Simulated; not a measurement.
**C2H4SZn: single points with varied inputs**

Aim: run C2H4SZn under a spread of inputs, and see what each costs and gives.

Computed with an electronic-structure code, Gaussian basis. Level: the settings change from run to run.

**1. The geometry**

An earlier PBE0-D4 in a triple-zeta def2 set relaxation fixed the geometry.

8 atoms, charge 0, spin multiplicity 1.

Atoms are counted from 1 here; the program's logs count them from 0.

Bond lengths: C1–Zn2 1.933 Å, C1–H5 1.093 Å, C1–H6 1.092 Å, C1–H7 1.092 Å, Zn2–C3 1.946 Å, C3–S4 1.622 Å, C3–H8 1.093 Å. Angles: Zn2–C1–H5 110.8°, Zn2–C1–H6 110.9°, Zn2–C1–H7 110.7°, H5–C1–H6 108.1°, H5–C1–H7 108.1°, H6–C1–H7 108.2°, C1–Zn2–C3 174.2°, Zn2–C3–S4 112.9°, Zn2–C3–H8 129.4°, S4–C3–H8 117.7°.

**2. wPBEh/def2-SVP**

This run has high accuracy.

Contents of in.yaml:

```yaml
crystal:
  periodic: [false, false, false]
  atoms:
    - {symbol: C, position_ang: [-0.803441, 1.410150, 0.545498]}
    - {symbol: Zn, position_ang: [0.253507, -0.068021, -0.113338]}
    - {symbol: C, position_ang: [1.165914, -1.670956, -0.732674]}
    - {symbol: S, position_ang: [0.265362, -3.010217, -0.573254]}
    - {symbol: H, position_ang: [-1.247004, 1.968332, -0.282310]}
    - {symbol: H, position_ang: [-0.188815, 2.099755, 1.128509]}
    - {symbol: H, position_ang: [-1.612874, 1.050738, 1.184785]}
    - {symbol: H, position_ang: [2.167341, -1.779801, -1.157226]}
basis:
  gaussian: {orbitals: def2-SVP}
hamiltonian: {xc: {name: wPBEh}}
accuracy: high
```

Launch:

```sh
dft run in.yaml --threads 4 --pin off --events-out ev --progress --plain --max-ram 10444MiB
```

Standard output:

```text
Functional definition: wPBEh
  name "wPBEh"
  cite "Heyd, Scuseria & Ernzerhof, J. Chem. Phys. 118, 8207 (2003) doi:10.1063/1.1564060"
  cite "Krukau, Vydrov, Izmaylov & Scuseria, J. Chem. Phys. 125, 224106 (2006) doi:10.1063/1.2404663"
  cite "Heyd & Scuseria, J. Chem. Phys. 120, 7274 (2004) doi:10.1063/1.1668634"
  cite "Ernzerhof & Perdew, J. Chem. Phys. 109, 3313 (1998) doi:10.1063/1.476928"
  cite "Perdew, Burke & Ernzerhof, Phys. Rev. Lett. 77, 3865 (1996) doi:10.1103/PhysRevLett.77.3865"
  parent pbe
  parameter a = 0.25
  parameter omega = 0.11/bohr
  exchange = wpbe_x - a*pbe_x_sr(omega) + a*exact_x_sr(omega)
  correlation = pbe_c
2087 factors; integrals over basis functions are off by at most 1.3e-8 eV
98 factors; integrals over basis functions are off by at most 1.5e-9 eV
mean field evaluation 1: about -61358.6342 eV, gradient 6.7e1 eV
mean field evaluation 2: about -61346.9525 eV, gradient 9.3e1 eV
mean field evaluation 4: about -61368.3597 eV, gradient 8.8e0 eV
mean field evaluation 8: about -61368.7927 eV, gradient 8.7e-1 eV
mean field evaluation 16: about -61368.7957 eV, gradient 9.2e-5 eV
mean field -61368.79566248 eV, -2255.2616433325 hartree, gradient 2.8e-8 eV, S^2 0.000000; 0 other end points of the search recorded, 0 dependent functions left out
reference -61368.79566663 eV, -2255.2616434848 hartree; 31, 31 occupied and 66, 66 virtual orbitals, 2087 factors
Total energy: -61368.79566663 eV, -2255.2616434848 hartree
```

Run time: 1.8 s. Hardware: 4 threads of Intel Xeon 6975P-C, shared host; peak memory 0.44 GiB.

**3. B2GP-PLYP/aug-pcseg-2**

in.yaml: that of step 2 with these lines changed.

```diff
@@ -12,4 +12,4 @@
 basis:
-  gaussian: {orbitals: def2-SVP}
-hamiltonian: {xc: {name: wPBEh}}
-accuracy: high
+  gaussian: {orbitals: aug-pcseg-2}
+hamiltonian: {xc: {name: B2GP-PLYP}}
+output: {forces: true}
```

Same command.

Standard output, cut to the lines that bear on the results:

```text
Functional definition: B2GP-PLYP
  name "B2GP-PLYP"
  cite "Karton, Tarnopolsky, Lamère, Schatz & Martin, J. Phys. Chem. A 112, 12868 (2008) doi:10.1021/jp801805p"
  cite "Becke, Phys. Rev. A 38, 3098 (1988) doi:10.1103/PhysRevA.38.3098"
  cite "Lee, Yang & Parr, Phys. Rev. B 37, 785 (1988) doi:10.1103/PhysRevB.37.785"
[...]
2084 factors; integrals over basis functions are off by at most 9.1e-4 eV
[...]
mean field -61366.04284894 eV, -2255.1604793009 hartree, gradient 6.8e-6 eV, S^2 0.000000; 0 other end points of the search recorded, 0 dependent functions left out
12 core orbitals not correlated: weight in the atoms' cores, before any rotation towards them, 1.000 or more for the frozen orbitals, at most 0.000 for the correlated occupied ones
reference -61366.04299554 eV, -2255.1604846882 hartree; 19, 19 occupied and 284, 284 virtual orbitals, 2084 factors
second order -38.08444488 eV of doubles, -0.00000000 eV of singles
[...]
Total energy: -61379.75339570 eV, -2255.6643326007 hartree
Atom 0 at    -0.803441     1.410150     0.545498 Å, force    -0.075175     0.100421     0.043983 eV/Å
Atom 1 at     0.253507    -0.068021    -0.113338 Å, force     0.025800    -0.019922    -0.013597 eV/Å
Atom 2 at     1.165914    -1.670956    -0.732674 Å, force     0.321588     0.316730    -0.081266 eV/Å
Atom 3 at     0.265362    -3.010217    -0.573254 Å, force    -0.168451    -0.283819     0.024486 eV/Å
Atom 4 at    -1.247004     1.968332    -0.282310 Å, force     0.067044    -0.083739     0.133727 eV/Å
Atom 5 at    -0.188815     2.099755     1.128509 Å, force    -0.101604    -0.104672    -0.089581 eV/Å
Atom 6 at    -1.612874     1.050738     1.184785 Å, force     0.125853     0.062167    -0.098834 eV/Å
Atom 7 at     2.167341    -1.779801    -1.157226 Å, force    -0.195056     0.012835     0.081082 eV/Å
Dipole moment:     0.180665     0.392226    -0.013034 e Å
```

Run time: 18 s. Hardware: 4 threads of Intel Xeon 6975P-C, shared host; peak memory 1.4 GiB.

Largest force 0.459 eV/Å, dipole 2.08 D.

**4. r2SCAN/def2-mTZVPP**

Set apart from the defaults: atoms shaken by 0.15 Å.

Contents of in.yaml:

```yaml
crystal:
  periodic: [false, false, false]
  atoms:
    - {symbol: C, position_ang: [-0.962153, 1.487139, 0.781619]}
    - {symbol: Zn, position_ang: [0.236110, -0.126497, -0.000307]}
    - {symbol: C, position_ang: [1.004531, -1.914001, -0.809208]}
    - {symbol: S, position_ang: [0.290382, -3.001570, -0.814438]}
    - {symbol: H, position_ang: [-1.286498, 1.864293, -0.482480]}
    - {symbol: H, position_ang: [-0.011721, 1.966371, 0.923076]}
    - {symbol: H, position_ang: [-1.825263, 1.180148, 1.245977]}
    - {symbol: H, position_ang: [2.192290, -1.790927, -1.178351]}
basis:
  gaussian: {orbitals: def2-mTZVPP}
hamiltonian: {xc: {name: r2SCAN}}
output: {forces: true}
```

Same command.

Standard output, cut to the lines that bear on the results:

```text
Functional definition: r2SCAN
  name "r2SCAN"
  cite "Furness, Kaplan, Ning, Perdew & Sun, J. Phys. Chem. Lett. 11, 8208 (2020) doi:10.1021/acs.jpclett.0c02405"
  cite "Furness, Kaplan, Ning, Perdew & Sun, J. Phys. Chem. Lett. 11, 9248 (2020) doi:10.1021/acs.jpclett.0c03077"
  parent r2scan
[...]
1226 factors; their error is unknown
[...]
mean field -61385.68885893 eV, -2255.8824568513 hartree, gradient 5.3e-5 eV, S^2 0.000000; 0 other end points of the search recorded, 0 dependent functions left out
[...]
reference -61385.68887089 eV, -2255.8824572909 hartree; 31, 31 occupied and 87, 87 virtual orbitals, 1226 factors
Total energy: -61385.68887089 eV, -2255.8824572909 hartree
Atom 0 at    -0.962153     1.487139     0.781619 Å, force     2.215025    -0.486660    -7.604731 eV/Å
Atom 1 at     0.236110    -0.126497    -0.000307 Å, force    -0.972513     0.072312     0.168590 eV/Å
Atom 2 at     1.004531    -1.914001    -0.809208 Å, force    19.232427    26.727519    -0.091040 eV/Å
Atom 3 at     0.290382    -3.001570    -0.814438 Å, force   -16.895831   -25.868112    -0.271663 eV/Å
Atom 4 at    -1.286498     1.864293    -0.482480 Å, force     0.761332    -0.974369     3.809839 eV/Å
Atom 5 at    -0.011721     1.966371     0.923076 Å, force    -0.458788     1.028569     1.471035 eV/Å
Atom 6 at    -1.825263     1.180148     1.245977 Å, force    -1.430945    -0.141495     1.877931 eV/Å
Atom 7 at     2.192290    -1.790927    -1.178351 Å, force    -2.450707    -0.357764     0.640039 eV/Å
Dipole moment:     0.204484     0.050804    -0.023265 e Å
```

It took 1.1 s on 4 threads of Intel Xeon 6975P-C, shared host.

Largest force 32.928 eV/Å, dipole 1.02 D.

**5. SPW92/STO-3G**

This run has a point charge of 1.00 e beside it, high accuracy.

Contents of in.yaml:

```yaml
crystal:
  periodic: [false, false, false]
  atoms:
    - {symbol: C, position_ang: [-0.803441, 1.410150, 0.545498]}
    - {symbol: Zn, position_ang: [0.253507, -0.068021, -0.113338]}
    - {symbol: C, position_ang: [1.165914, -1.670956, -0.732674]}
    - {symbol: S, position_ang: [0.265362, -3.010217, -0.573254]}
    - {symbol: H, position_ang: [-1.247004, 1.968332, -0.282310]}
    - {symbol: H, position_ang: [-0.188815, 2.099755, 1.128509]}
    - {symbol: H, position_ang: [-1.612874, 1.050738, 1.184785]}
    - {symbol: H, position_ang: [2.167341, -1.779801, -1.157226]}
basis:
  gaussian: {orbitals: STO-3G, point_charges: [{charge: 1.00, position_ang: [5.781, 0.151, 0.581]}]}
hamiltonian: {xc: {name: SPW92}}
accuracy: high
```

Same command.

Standard output, cut to the lines that bear on the results:

```text
Functional definition: SPW92
  name "SPW92"
  cite "Dirac, Proc. Camb. Phil. Soc. 26, 376 (1930) doi:10.1017/S0305004100016108"
  cite "Slater, Phys. Rev. 81, 385 (1951) doi:10.1103/PhysRev.81.385"
  cite "Perdew & Wang, Phys. Rev. B 45, 13244 (1992) doi:10.1103/PhysRevB.45.13244"
[...]
709 factors; integrals over basis functions are off by at most 7.7e-8 eV
[...]
mean field -60539.89012678 eV, -2224.7999267479 hartree, gradient 3.0e-8 eV, S^2 0.000000; 10 other end points of the search recorded, 0 dependent functions left out
reference -60539.89012916 eV, -2224.7999268352 hartree; 31, 31 occupied and 10, 10 virtual orbitals, 709 factors
Total energy: -60539.89012916 eV, -2224.7999268352 hartree
```

Wall time 4.7 s (4 threads of Intel Xeon 6975P-C, shared host).

**6. PBE0/6-31G***

Options: D4 dispersion, relativity set to scalar.

in.yaml: that of step 5 with these lines changed.

```diff
@@ -12,4 +12,3 @@
 basis:
-  gaussian: {orbitals: STO-3G, point_charges: [{charge: 1.00, position_ang: [5.781, 0.151, 0.581]}]}
-hamiltonian: {xc: {name: SPW92}}
-accuracy: high
+  gaussian: {orbitals: "6-31G*"}
+hamiltonian: {xc: {name: PBE0}, dispersion: d4, pseudopotentials: {relativity: scalar}}
```

Same command.

Standard output:

```text
Functional definition: PBE0
  name "PBE0"
  cite "Adamo & Barone, J. Chem. Phys. 110, 6158 (1999) doi:10.1063/1.478522"
  cite "Perdew, Burke & Ernzerhof, Phys. Rev. Lett. 77, 3865 (1996) doi:10.1103/PhysRevLett.77.3865"
  parent pbe
  parameter a = 0.25
  parameter kappa = 0.804
  parameter beta = 0.06672455060314922
  exchange = (1 - a)*pbe_x(kappa = kappa, mu = beta*pi^2/3) + a*exact_x
  correlation = pbe_c(beta = beta)
908 factors; integrals over basis functions are off by at most 5.7e-4 eV
mean field evaluation 1: about -61751.9407 eV, gradient 5.8e1 eV
mean field evaluation 2: about -61747.4319 eV, gradient 7.7e1 eV
mean field evaluation 4: about -61758.5466 eV, gradient 4.3e0 eV
mean field evaluation 8: about -61758.7600 eV, gradient 8.6e-1 eV
mean field evaluation 16: about -61758.7625 eV, gradient 1.3e-4 eV
mean field -61758.76247663 eV, -2269.5926594236 hartree, gradient 3.0e-5 eV, S^2 0.000000; 0 other end points of the search recorded, 0 dependent functions left out
reference -61758.76250589 eV, -2269.5926604987 hartree; 31, 31 occupied and 62, 62 virtual orbitals, 908 factors
Total energy: -61758.88782869 eV, -2269.5972660265 hartree
Relativity: scalar
```

Run time: 0.75 s. Hardware: 4 threads of Intel Xeon 6975P-C, shared host.

**7. PBE0/def2-TZVPP**

Options: atoms shaken by 0.03 Å, D3(BJ) with three-body dispersion.

Contents of in.yaml:

```yaml
crystal:
  periodic: [false, false, false]
  atoms:
    - {symbol: C, position_ang: [-0.770071, 1.411490, 0.589230]}
    - {symbol: Zn, position_ang: [0.244910, -0.137416, -0.166344]}
    - {symbol: C, position_ang: [1.139291, -1.676940, -0.756986]}
    - {symbol: S, position_ang: [0.235841, -3.029476, -0.524878]}
    - {symbol: H, position_ang: [-1.283473, 1.964947, -0.271328]}
    - {symbol: H, position_ang: [-0.182871, 2.091576, 1.112338]}
    - {symbol: H, position_ang: [-1.648535, 1.084445, 1.231851]}
    - {symbol: H, position_ang: [2.176076, -1.758594, -1.149808]}
basis:
  gaussian: {orbitals: def2-TZVPP}
hamiltonian: {xc: {name: PBE0}, dispersion: d3bjatm}
```

Launched as before.

Standard output:

```text
Functional definition: PBE0
  name "PBE0"
  cite "Adamo & Barone, J. Chem. Phys. 110, 6158 (1999) doi:10.1063/1.478522"
  cite "Perdew, Burke & Ernzerhof, Phys. Rev. Lett. 77, 3865 (1996) doi:10.1103/PhysRevLett.77.3865"
  parent pbe
  parameter a = 0.25
  parameter kappa = 0.804
  parameter beta = 0.06672455060314922
  exchange = (1 - a)*pbe_x(kappa = kappa, mu = beta*pi^2/3) + a*exact_x
  correlation = pbe_c(beta = beta)
1495 factors; their error is unknown
mean field evaluation 1: about -61370.3650 eV, gradient 7.4e1 eV
mean field evaluation 2: about -61358.3512 eV, gradient 1.1e2 eV
mean field evaluation 4: about -61380.8684 eV, gradient 5.7e0 eV
mean field evaluation 8: about -61380.9384 eV, gradient 1.7e-1 eV
mean field evaluation 16: about -61381.0262 eV, gradient 1.1e-4 eV
mean field -61381.02621098 eV, -2255.7111076996 hartree, gradient 2.2e-5 eV, S^2 0.000000; 0 other end points of the search recorded, 0 dependent functions left out
reference -61381.02624326 eV, -2255.7111088857 hartree; 31, 31 occupied and 193, 193 virtual orbitals, 1495 factors
Total energy: -61381.16681332 eV, -2255.7162747402 hartree
```

Run time: 1.3 s. Hardware: 4 threads of Intel Xeon 6975P-C, shared host; peak memory 0.47 GiB.

**8. PBE0/6-31G**

Options: charge +1, multiplicity 2, coordinates scaled by 1.12, the search for lower states set to light.

Contents of in.yaml:

```yaml
crystal:
  periodic: [false, false, false]
  atoms:
    - {symbol: C, position_ang: [-0.899854, 1.579367, 0.610958]}
    - {symbol: Zn, position_ang: [0.283928, -0.076184, -0.126938]}
    - {symbol: C, position_ang: [1.305824, -1.871471, -0.820595]}
    - {symbol: S, position_ang: [0.297205, -3.371443, -0.642045]}
    - {symbol: H, position_ang: [-1.396644, 2.204532, -0.316187]}
    - {symbol: H, position_ang: [-0.211473, 2.351725, 1.263930]}
    - {symbol: H, position_ang: [-1.806419, 1.176827, 1.326959]}
    - {symbol: H, position_ang: [2.427421, -1.993377, -1.296093]}
basis:
  gaussian: {orbitals: 6-31G}
total_charge: 1
magnetization: {spin_polarized: true, initial_magnetization: 1}
hamiltonian: {xc: {name: PBE0}}
scf: {lower_state_search: light}
output: {forces: true}
```

The command is unchanged.

Standard output, cut to the lines that bear on the results:

```text
Functional definition: PBE0
  name "PBE0"
  cite "Adamo & Barone, J. Chem. Phys. 110, 6158 (1999) doi:10.1063/1.478522"
  cite "Perdew, Burke & Ernzerhof, Phys. Rev. Lett. 77, 3865 (1996) doi:10.1103/PhysRevLett.77.3865"
  parent pbe
[...]
809 factors; integrals over basis functions are off by at most 2.8e-4 eV
[...]
mean field -61359.64461990 eV, -2254.9253487206 hartree, gradient 2.7e-5 eV, S^2 0.782430; 4 other end points of the search recorded, 0 dependent functions left out
[...]
reference -61359.64464970 eV, -2254.9253498155 hartree; 31, 30 occupied and 37, 38 virtual orbitals, 809 factors
Total energy: -61359.64464970 eV, -2254.9253498155 hartree
Atom 0 at    -0.899854     1.579367     0.610958 Å, force    -0.847529     1.231927     0.512152 eV/Å
Atom 1 at     0.283928    -0.076184    -0.126938 Å, force    -0.663104     1.037585     0.432537 eV/Å
Atom 2 at     1.305824    -1.871471    -0.820595 Å, force    -0.500054    -3.053414    -0.269780 eV/Å
Atom 3 at     0.297205    -3.371443    -0.642045 Å, force     2.587208     3.491427    -0.512834 eV/Å
Atom 4 at    -1.396644     2.204532    -0.316187 Å, force     1.380132    -1.745482     2.252232 eV/Å
Atom 5 at    -0.211473     2.351725     1.263930 Å, force    -1.615512    -2.119125    -1.719543 eV/Å
Atom 6 at    -1.806419     1.176827     1.326959 Å, force     2.404044     0.817547    -1.865112 eV/Å
Atom 7 at     2.427421    -1.993377    -1.296093 Å, force    -2.745186     0.339535     1.170348 eV/Å
Dipole moment:     0.411871    -0.356620    -0.223426 e Å
```

Run time: 1.2 s. Hardware: 4 threads of Intel Xeon 6975P-C, shared host.

Largest force 4.376 eV/Å, ⟨S²⟩ 0.782.

**9. BHLYP/6-31G***

This run has a grid of angular degree 23, high accuracy.

Contents of in.yaml:

```yaml
crystal:
  periodic: [false, false, false]
  atoms:
    - {symbol: C, position_ang: [-0.803441, 1.410150, 0.545498]}
    - {symbol: Zn, position_ang: [0.253507, -0.068021, -0.113338]}
    - {symbol: C, position_ang: [1.165914, -1.670956, -0.732674]}
    - {symbol: S, position_ang: [0.265362, -3.010217, -0.573254]}
    - {symbol: H, position_ang: [-1.247004, 1.968332, -0.282310]}
    - {symbol: H, position_ang: [-0.188815, 2.099755, 1.128509]}
    - {symbol: H, position_ang: [-1.612874, 1.050738, 1.184785]}
    - {symbol: H, position_ang: [2.167341, -1.779801, -1.157226]}
basis:
  gaussian: {orbitals: "6-31G*", final_grid: {core_spheres: 8, valence_spheres: 7, degree: 23}}
hamiltonian: {xc: {name: BHLYP}}
accuracy: high
```

Same command.

Standard output:

```text
Functional definition: BHLYP
  name "BHLYP"
  cite "Becke, J. Chem. Phys. 98, 1372 (1993) doi:10.1063/1.464304"
  cite "Becke, Phys. Rev. A 38, 3098 (1988) doi:10.1103/PhysRevA.38.3098"
  cite "Lee, Yang & Parr, Phys. Rev. B 37, 785 (1988) doi:10.1103/PhysRevB.37.785"
  parameter a = 0.5
  exchange = (1 - a)*b88_x + a*exact_x
  correlation = lyp_c
1923 factors; integrals over basis functions are off by at most 8.5e-9 eV
mean field evaluation 1: about -61377.3387 eV, gradient 4.3e1 eV
mean field evaluation 2: about -61377.8408 eV, gradient 4.3e1 eV
mean field evaluation 4: about -61381.2349 eV, gradient 1.4e0 eV
mean field evaluation 8: about -61381.5455 eV, gradient 3.8e-1 eV
mean field evaluation 16: about -61381.5460 eV, gradient 7.4e-5 eV
mean field -61381.54600790 eV, -2255.7302098843 hartree, gradient 4.9e-8 eV, S^2 0.000000; 0 other end points of the search recorded, 0 dependent functions left out
reference -61381.54603830 eV, -2255.7302110011 hartree; 31, 31 occupied and 62, 62 virtual orbitals, 1923 factors
Total energy: -61381.54603830 eV, -2255.7302110011 hartree
```

Wall time 1 s (4 threads of Intel Xeon 6975P-C, shared host); peak memory 0.31 GiB.

**10. PBE0-DH/cc-pVTZ-DK**

in.yaml: that of step 9 with these lines changed.

```diff
@@ -12,4 +12,4 @@
 basis:
-  gaussian: {orbitals: "6-31G*", final_grid: {core_spheres: 8, valence_spheres: 7, degree: 23}}
-hamiltonian: {xc: {name: BHLYP}}
-accuracy: high
+  gaussian: {orbitals: cc-pVTZ-DK}
+hamiltonian: {xc: {name: PBE0-DH}}
+output: {forces: true}
```

The command is unchanged.

Standard output, cut to the lines that bear on the results:

```text
Functional definition: PBE0-DH
  name "PBE0-DH"
  cite "Brémond & Adamo, J. Chem. Phys. 135, 024106 (2011) doi:10.1063/1.3604569"
  cite "Perdew, Burke & Ernzerhof, Phys. Rev. Lett. 77, 3865 (1996) doi:10.1103/PhysRevLett.77.3865"
[...]
1350 factors; integrals over basis functions are off by at most 1.0e-3 eV
[...]
mean field -61854.09214491 eV, -2273.0959601161 hartree, gradient 8.3e-6 eV, S^2 0.000000; 0 other end points of the search recorded, 0 dependent functions left out
12 core orbitals not correlated: weight in the atoms' cores, before any rotation towards them, 1.000 or more for the frozen orbitals, at most 0.000 for the correlated occupied ones
reference -61854.09216595 eV, -2273.0959608892 hartree; 19, 19 occupied and 187, 187 virtual orbitals, 1350 factors
second order -46.04174732 eV of doubles, -0.00000000 eV of singles
[...]
Total energy: -61859.84738437 eV, -2273.3074612649 hartree
Relativity: scalar
Atom 0 at    -0.803441     1.410150     0.545498 Å, force     0.094135    -0.116152    -0.058990 eV/Å
Atom 1 at     0.253507    -0.068021    -0.113338 Å, force    -0.028214    -0.017623     0.009744 eV/Å
Atom 2 at     1.165914    -1.670956    -0.732674 Å, force     0.014292     0.281005     0.037455 eV/Å
Atom 3 at     0.265362    -3.010217    -0.573254 Å, force    -0.012937    -0.051013    -0.002884 eV/Å
Atom 4 at    -1.247004     1.968332    -0.282310 Å, force     0.056270    -0.070299     0.108971 eV/Å
Atom 5 at    -0.188815     2.099755     1.128509 Å, force    -0.082455    -0.086443    -0.073985 eV/Å
Atom 6 at    -1.612874     1.050738     1.184785 Å, force     0.105334     0.047476    -0.081998 eV/Å
Atom 7 at     2.167341    -1.779801    -1.157226 Å, force    -0.146425     0.013048     0.061688 eV/Å
Dipole moment:     0.181400     0.403956    -0.011549 e Å
```

Run time: 7 s. Hardware: 4 threads of Intel Xeon 6975P-C, shared host; peak memory 0.74 GiB.

Largest force 0.284 eV/Å, dipole 2.13 D.

**11. The runs in one table**

| level | charge | multiplicity | geometry | functions | energy (eV) | time |
| --- | --- | --- | --- | --- | --- | --- |
| wPBEh/def2-SVP | 0 | 1 | relaxed | 97 | -61368.796 | 1.8 s |
| B2GP-PLYP/aug-pcseg-2 | 0 | 1 | relaxed | 315 | -61379.753 | 18 s |
| r2SCAN/def2-mTZVPP | 0 | 1 | shaken | 118 | -61385.689 | 1.1 s |
| SPW92/STO-3G | 0 | 1 | relaxed, point charge | 41 | -60539.890 | 4.7 s |
| PBE0/6-31G* | 0 | 1 | relaxed | 93 | -61758.888 | 0.75 s |
| PBE0/def2-TZVPP | 0 | 1 | shaken | 224 | -61381.167 | 1.3 s |
| PBE0/6-31G | 1 | 2 | scaled | 68 | -61359.645 | 1.2 s |
| BHLYP/6-31G* | 0 | 1 | relaxed | 93 | -61381.546 | 1 s |
| PBE0-DH/cc-pVTZ-DK | 0 | 1 | relaxed | 218 | -61859.847 | 7 s |

**12. Outcome**

| quantity | value |
| --- | --- |
| runs | 9 |
| quickest | PBE0/6-31G*, 0.75 s |
| slowest | B2GP-PLYP/aug-pcseg-2, 18 s |
| spread of total energies, same state and geometry | 491.1 eV |
| dipole, same state and geometry | 2.08 to 2.13 D |

Run time spans a factor of 24, from PBE0/6-31G* to B2GP-PLYP/aug-pcseg-2. The jobs differ in tasks and options as well as level. Some of these runs are scalar-relativistic and others not, which shifts the totals of all-electron atoms past neon by several eV an atom and more; core potentials, where a basis has them, take the core out of the total altogether. At the PBE0-D4/def2-TZVP geometry and in the same state, the sound runs without point charges leave forces up to 0.46 eV/Å (B2GP-PLYP/aug-pcseg-2), against 32.9 eV/Å where the atoms were moved.
